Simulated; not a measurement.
# InCu (P6_3/mmc): reference runs

Aim: a first look at InCu with PBEsol, on the cell as given and on a disturbed one.

Everything below comes from runs of the program. Logs are shortened: lines on timing, memory, paths and dates and some standing lists are left out, and cuts for length are marked.

## Step 1: Starting point

The structure is hexagonal, space group P6_3/mmc (No. 194). The conventional cell has a = 4.177 Å, b = 4.177 Å, c = 4.936 Å, α = 90.00°, β = 90.00°, γ = 120.00°. In (site symmetry -6m2) is surrounded by 6 Cu at 2.71 Å. Cu (site symmetry -3m) has 2 Cu at 2.47 Å and 6 In at 2.71 Å as nearest neighbours.

The cell comes from a database or a generator and needn't be the stable form of this composition.

## Step 2: Single point, PBEsol

The input, input.yaml:

```yaml
crystal:
  lattice:
    - [4.1766380098, 0.0, 0.0]
    - [-2.0883190049, 3.6170746189, 0.0]
    - [0.0, 0.0, 4.93565492]
  atoms:
    - { symbol: In, position: [0.6666666667, 0.3333333333, 0.75] }
    - { symbol: In, position: [0.3333333333, 0.6666666667, 0.25] }
    - { symbol: Cu, position: [0.0, 0.0, 0.0] }
    - { symbol: Cu, position: [0.0, 0.0, 0.5] }
hamiltonian:
  xc: pbesol
  pseudopotentials: { kind: paw }
kpoints:
  mp_grid: { grid: [7, 7, 6] }
scf:
  occupations: { method: fermi_dirac, width: 0.05 }
output:
  forces: true
  stress: true
  eigenvalues: true
  write_density: true
  write_potential: true
  elf: true
  volumetric_format: npy
```

Potentials or basis: built-in PAW.

Launch:

```
$ dft run input.yaml --threads 2 --pin off --max-ram 5632MiB --backend cpu --events-out ev --progress --plain --runs-dir out
```

What it wrote:

```text
Warning: RAYON_NUM_THREADS=2 ignored (pool sized by the plan → 2); use --threads N
Engine: dft, aarch64-unknown-linux-gnu
Pseudopotentials: kind: paw
Pseudopotential: In, paw, valence charge 13, recommended cutoff 420 eV (normal), In.paw
Pseudopotential: Cu, paw, valence charge 19, recommended cutoff 420 eV (normal), Cu.paw
Functional definition: PBEsol
  exchange = pbesol_x
  correlation = pbesol_c
Crystal: 4 atoms, lattice volume = 74.564 Å³
Basis set: ecut = 420 eV, 1427 PW (Γ), exchange–correlation on 60×60×72 points (8 copies of the dense FFT grid, shifted against one another)
Bands: 39, of which v1, the nominal top of the filled ones, is band 32 counted from 1 (31 counted from 0)
Symmetry: 24 space group operations
Space group: P63/mmc (ITA 194), of the structure as read, at distance tolerance 4.2e-5 Å
k-points: 32 of 294
Non-local potential: In, projectors of the file, l = 0: 2, l = 1: 2, l = 2: 2, l = 3: 2
Non-local potential: Cu, projectors of the file, l = 0: 3, l = 1: 2, l = 2: 3, l = 3: 1
PAW form: soft (Blöchl's): semilocal exchange-correlation on the pseudo side does not see the compensation charge
PAW frozen core: In, regenerated for the run's functional, and the local potential with it (the file was generated under x = pbe(κ = 0.804, μ = 0.2195149727645171), c = pbe(β = 0.06672455060314922))
PAW frozen core: Cu, regenerated for the run's functional, and the local potential with it (the file was generated under x = pbe(κ = 0.804, μ = 0.2195149727645171), c = pbe(β = 0.06672455060314922))
PAW one-centre angular grid: In, 590 points (default); XC on 64 Gauss nodes
PAW one-centre angular grid: Cu, 590 points (default); XC on 64 Gauss nodes
Initial density: superposition of atomic densities (neutral atoms: chi_scale 0, normalization atom), corrected by the library's trained network
Initial wavefunctions: pseudopotential atomic-orbital guess
Functional: x = pbesol(κ = 0.804, μ = 0.12345679012345678), c = pbesol(β = 0.046)
SCF iter   1: F=—  HF=-24228.229091 eV  |F-HF|=—  |Δ(HF+E_count)|=         —  Δρ=1.45e-2  dr2=9.95e-2  ethr=1.77e-3  ⟨swp⟩=6.4  Hψ=4802  notcnv=0  defer=8
preconditioner: auto → LDOS  [metal: Δε(μ)=0.009 eV  Ē_g=12.681 eV  σ=0.050 eV  W_gap=0.04  n_scr=22 (ndim 8)  ℏωp=29.8 eV  f_vac=0.012  D(μ)=1.35/eV (n_scr^D=8)  β→1.0]
SCF iter   2: F=—  HF=-24228.350576 eV  |F-HF|=—  |Δ(HF+E_count)|=   1.21e-1  Δρ=3.80e-2  dr2=6.17e-1  ethr=1.56e-4  ⟨swp⟩=2.5  Hψ=2717  notcnv=0  defer=55
preconditioner: auto → Kerker (q_TF=auto, 2.660 Å⁻¹)  [metal: Δε(μ)=0.007 eV  Ē_g=12.936 eV  σ=0.050 eV  W_gap=0.04  n_scr=22 (ndim 8)  ℏωp=29.8 eV  f_vac=0.009  D(μ)=1.46/eV (n_scr^D=8)  β→0.5]
SCF iter   3: F=—  HF=-24228.210451 eV  |F-HF|=—  |Δ(HF+E_count)|=   1.40e-1  Δρ=1.38e-3  dr2=1.75e-3  ethr=1.56e-4  ⟨swp⟩=2.1  Hψ=2456  notcnv=0  defer=53
SCF iter   4: F=—  HF=-24228.210141 eV  |F-HF|=—  |Δ(HF+E_count)|=   3.09e-4  Δρ=4.53e-4  dr2=3.39e-4  ethr=2.73e-6  ⟨swp⟩=1.2  Hψ=1540  notcnv=0  defer=52
SCF iter   5: F=—  HF=-24228.210066 eV  |F-HF|=—  |Δ(HF+E_count)|=   7.53e-5  Δρ=1.63e-4  dr2=1.21e-5  ethr=5.30e-7  ⟨swp⟩=2.0  Hψ=1609  notcnv=0  defer=52
SCF iter   6: F=—  HF=-24228.210079 eV  |F-HF|=—  |Δ(HF+E_count)|=   1.34e-5  Δρ=8.46e-5  dr2=3.94e-6  ethr=1.89e-8  ⟨swp⟩=1.4  Hψ=1231  notcnv=0  defer=52
SCF iter   7: F=—  HF=-24228.210079 eV  |F-HF|=—  |Δ(HF+E_count)|=   2.78e-7  Δρ=1.48e-5  dr2=2.49e-7  ethr=6.16e-9  ⟨swp⟩=1.9  Hψ=1363  notcnv=0  defer=52
SCF iter   8: F=-24228.210079 eV  HF=-24228.210079 eV  |F-HF|=9.14e-8  |Δ(HF+E_count)|=   2.23e-8  Δρ=1.08e-5  dr2=7.30e-8  ethr=1.56e-10  ⟨swp⟩=12.7  Hψ=8743  notcnv=0
SCF 1 converged in 8 iterations: F = -24228.210079 eV  dr2 = 7.30e-8
SCF converged after 8 iterations
Free energy (F): -24228.210079 eV
Harris-Foulkes:  -24228.210079 eV  (|F-HF|=9.14e-8)
Internal energy: -24228.198676 eV  (E = F + TS)
E sigma→0 (E₀):  -24228.204378 eV
Entropy (-TS):   -0.011403 eV (-2.851 meV/atom)
Fermi energy:    12.192225 eV
--- Per-component energies (eV) ---
  E_band       = -892.796319
  E_kinetic    = 1086.870949
  E_local      = -12368.004824  (includes V_loc(G=0)·N_el)
  E_nonlocal   = 1519.191506
  E_hartree    = 5402.103485
  E_xc         = -605.564170
  E_vxc        = -431.218882  (∫ρ·V_xc dr)
  E_paw        = -11420.015580  (= ΣΔE_a)
  E_vpaw       = -1503.877217  (= ΣTr[D̂ρ^β])
  E_aug_tail   = 0.000586  (compensation charges beyond the density's cutoff)
  E_ewald      = -7843.664837
  E_core_change = 0.884209  (= ΣΔE_core)
  E_smearing   = -0.011403  (= −TS)
  E_closure    = -0.000000  (closes the sum)
  Σ components = -24228.210079   (vs F -24228.210079, Δ=0.00e0)
--- Forces (eV/Å), atoms counted from 1 ---
  atom   1  In     0.00000000     0.00000000     0.00000000
  atom   2  In    -0.00000000    -0.00000000     0.00000000
  atom   3  Cu     0.00000000    -0.00000000     0.00000000
  atom   4  Cu     0.00000000    -0.00000000     0.00000000
  max |Σ_I F_I| component: 1.16e-18 eV/Å
--- Stress (GPa, compression-positive) ---
       -2.231726      -0.000000       0.000000
       -0.000000      -2.231726       0.000000
        0.000000       0.000000      -1.177467
  P = ⅓ Tr σ = -1.8803 GPa (-18.803 kbar)
--- Band table (eV; the first three rows and the last of 32) ---
  k-point 0: bands = ["-100.4013", "-100.3937", "-57.9512", "-57.9315", "-57.9315", "-57.9239", "-57.9239", "-57.8665", "-2.2047", "-2.2047", "-2.1679", "-2.0950", "-2.0950", "-2.0735", "-2.0735", "-2.0094", "-1.9673", "-1.9673", "2.6143", "8.0931", "8.1517", "8.3750", "8.3750", "8.7832", "8.7832", "8.9238", "9.2720", "9.2720", "9.7636", "9.7636", "11.6656", "14.5870", "14.5870", "15.9670", "15.9670", "17.0367", "17.1561", "20.4304", "20.5915"]
  k-point 1: bands = ["-100.4008", "-100.3942", "-57.9455", "-57.9310", "-57.9310", "-57.9244", "-57.9244", "-57.8722", "-2.2116", "-2.2116", "-2.1550", "-2.0987", "-2.0987", "-2.0713", "-2.0713", "-2.0173", "-1.9601", "-1.9601", "2.7978", "6.9647", "8.1983", "8.4393", "8.4393", "8.8308", "8.8308", "9.2259", "9.2259", "9.3728", "9.6599", "9.6599", "12.5446", "14.7925", "14.7925", "16.0338", "16.0338", "17.1326", "17.3462", "19.7110", "19.9284"]
  k-point 2: bands = ["-100.3994", "-100.3956", "-57.9301", "-57.9296", "-57.9296", "-57.9258", "-57.9258", "-57.8877", "-2.2119", "-2.2119", "-2.1471", "-2.1471", "-2.1213", "-2.0413", "-2.0248", "-2.0248", "-1.9602", "-1.9602", "3.3467", "5.4858", "8.4896", "8.6180", "8.6180", "8.9640", "8.9640", "9.0870", "9.0870", "9.2688", "9.4170", "9.4170", "14.5191", "15.3202", "15.3202", "16.1303", "16.1303", "17.4244", "17.8658", "18.3101", "18.9946"]
  k-point 31: bands = ["-100.3975", "-100.3975", "-57.9278", "-57.9278", "-57.9277", "-57.9277", "-57.9089", "-57.9089", "-2.1550", "-2.1550", "-2.1201", "-2.1201", "-2.0684", "-2.0684", "-2.0403", "-2.0403", "-1.9998", "-1.9998", "6.6105", "6.6105", "8.1545", "8.1545", "8.6439", "8.6439", "8.9962", "8.9962", "9.1562", "9.1562", "9.2693", "9.2693", "10.2607", "10.2607", "10.9414", "10.9414", "19.5901", "19.5901", "20.7357", "20.7357", "21.5258"]
```

It took 3.3 s on 2 threads of Arm Neoverse V2, shared host; peak memory 0.4 GiB.

Results:

```yaml
Free_energy: -24228.2101 eV
Pressure: -1.9 GPa
Band_gap_on_the_k_mesh: none (metal or under the smearing width)
```

Stress tensor (GPa, compression positive):
```
-2.23  0.00  0.00
 0.00 -2.23  0.00
 0.00  0.00 -1.18
```

Levels at points of the mesh, in eV from the Fermi level:
```tsv
k point	band 29	band 30	band 31	band 32	band 33	band 34	band 35	band 36
(0.00, 0.00, 0.00)	-2.43	-2.43	-0.53	2.39	2.39	3.77	3.77	4.84
(0.00, 0.00, -0.50)	-3.03	-3.03	3.71	3.71	3.71	3.71	4.41	4.41
```

Caveat: the PAW data sets come from PBE, with cores solved anew for the run's functional, which leaves a small shift of forces and pressure.

## Step 3: Single point, PBEsol (atoms moved at random, drawn with an rms of 0.05 Å)

The input, input.yaml:

```yaml
crystal:
  lattice:
    - [4.1766380098, 0.0, 0.0]
    - [-2.0883190049, 3.6170746189, 0.0]
    - [0.0, 0.0, 4.93565492]
  atoms:
    - { symbol: In, position: [0.672552, 0.34115, 0.753708] }
    - { symbol: In, position: [0.342439, 0.676551, 0.247794] }
    - { symbol: Cu, position: [0.003992, -0.004224, 0.001264] }
    - { symbol: Cu, position: [-0.004988, -0.007492, 0.502939] }
hamiltonian:
  xc: pbesol
  pseudopotentials: { kind: paw }
kpoints:
  mp_grid: { grid: [7, 7, 6] }
scf:
  occupations: { method: fermi_dirac, width: 0.05 }
output:
  forces: true
  stress: true
  eigenvalues: true
```

Potentials or basis: built-in PAW.

Launch:

```
$ dft run input.yaml --threads 2 --pin off --max-ram 5632MiB --backend cpu --events-out ev --progress --plain --runs-dir out
```

What it wrote:

```text
Warning: RAYON_NUM_THREADS=2 ignored (pool sized by the plan → 2); use --threads N
[... 7 set-up lines as earlier in the session ...]
Crystal: 4 atoms, lattice volume = 74.564 Å³
Basis set: ecut = 420 eV, 1427 PW (Γ), exchange–correlation on 60×60×72 points (8 copies of the dense FFT grid, shifted against one another)
Bands: 39, of which v1, the nominal top of the filled ones, is band 32 counted from 1 (31 counted from 0)
Symmetry: 1 space group operations
Space group: P1 (ITA 1), of the structure as read, at distance tolerance 4.2e-5 Å
k-points: 148 of 294 (time reversal used)
[... 39 lines left out ...]
  E_vpaw       = -1503.877665  (= ΣTr[D̂ρ^β])
  E_aug_tail   = 0.000591  (compensation charges beyond the density's cutoff)
  E_ewald      = -7841.957548
  E_core_change = 0.884209  (= ΣΔE_core)
  E_smearing   = -0.011161  (= −TS)
  E_closure    = 0.000000  (closes the sum)
  Σ components = -24228.195869   (vs F -24228.195869, Δ=0.00e0)
--- Forces (eV/Å), atoms counted from 1 ---
  atom   1  In     0.01399336    -0.22148023    -0.03966035
  atom   2  In    -0.03746426    -0.22108400     0.06914047
  atom   3  Cu    -0.05397036     0.20390350     0.03552245
  atom   4  Cu     0.07744142     0.23865543    -0.06500272
  max |Σ_I F_I| component: 5.30e-6 eV/Å
--- Stress (GPa, compression-positive) ---
       -2.077819       0.095826       0.043678
        0.095826      -2.129475      -0.030762
        0.043678      -0.030762      -1.075819
  P = ⅓ Tr σ = -1.7610 GPa (-17.610 kbar)
--- Band table (eV; the first three rows and the last of 148) ---
  k-point 0: bands = ["-100.4189", "-100.3798", "-57.9565", "-57.9512", "-57.9482", "-57.9109", "-57.9082", "-57.8650", "-2.2092", "-2.2045", "-2.1694", "-2.0976", "-2.0965", "-2.0751", "-2.0743", "-2.0102", "-1.9710", "-1.9651", "2.6130", "8.0828", "8.1595", "8.3610", "8.3719", "8.7752", "8.7811", "8.9385", "9.2697", "9.2723", "9.7588", "9.7625", "11.6634", "14.5617", "14.6048", "15.9510", "15.9854", "17.0329", "17.1625", "20.4289", "20.5946"]
  k-point 1: bands = ["-100.4188", "-100.3799", "-57.9518", "-57.9506", "-57.9481", "-57.9110", "-57.9083", "-57.8702", "-2.2154", "-2.2120", "-2.1567", "-2.1017", "-2.1002", "-2.0728", "-2.0714", "-2.0180", "-1.9632", "-1.9589", "2.7964", "6.9627", "8.1963", "8.4334", "8.4386", "8.8262", "8.8291", "9.2231", "9.2242", "9.3742", "9.6560", "9.6593", "12.5446", "14.7677", "14.8088", "16.0211", "16.0506", "17.1285", "17.3516", "19.7117", "19.9227"]
  k-point 2: bands = ["-100.4186", "-100.3801", "-57.9510", "-57.9479", "-57.9381", "-57.9111", "-57.9085", "-57.8834", "-2.2148", "-2.2134", "-2.1499", "-2.1484", "-2.1223", "-2.0425", "-2.0264", "-2.0254", "-1.9622", "-1.9603", "3.3447", "5.4857", "8.4844", "8.6128", "8.6163", "8.9589", "8.9610", "9.0862", "9.0875", "9.2624", "9.4173", "9.4191", "14.5200", "15.2961", "15.3302", "16.1318", "16.1419", "17.4192", "17.8660", "18.3151", "18.9724"]
  k-point 147: bands = ["-100.4188", "-100.3799", "-57.9518", "-57.9507", "-57.9481", "-57.9110", "-57.9083", "-57.8702", "-2.2506", "-2.1894", "-2.1596", "-2.1245", "-2.0563", "-2.0544", "-2.0185", "-2.0068", "-1.9863", "-1.9435", "4.5232", "7.0234", "7.8858", "8.3938", "8.4255", "8.9043", "8.9837", "9.1359", "9.3667", "9.4068", "9.5955", "9.8319", "10.1586", "10.8891", "12.7816", "14.4344", "15.3066", "16.7639", "18.3951", "18.9733", "20.3070"]
```

Run time: 19 s. Hardware: 2 threads of Arm Neoverse V2, shared host; peak memory 0.56 GiB.

What came out:

```
Free energy            : -24228.1959 eV
Pressure               : -1.8 GPa
Largest force          : 0.259 eV/Å
Band gap on the k mesh : none (metal or under the smearing width)
```

Forces on the atoms (eV/Å):
```
In   0.014 -0.221 -0.040
In  -0.037 -0.221  0.069
Cu  -0.054  0.204  0.036
Cu   0.077  0.239 -0.065
```

Caveat: the PAW data sets come from PBE, with cores solved anew for the run's functional, which leaves a small shift of forces and pressure.
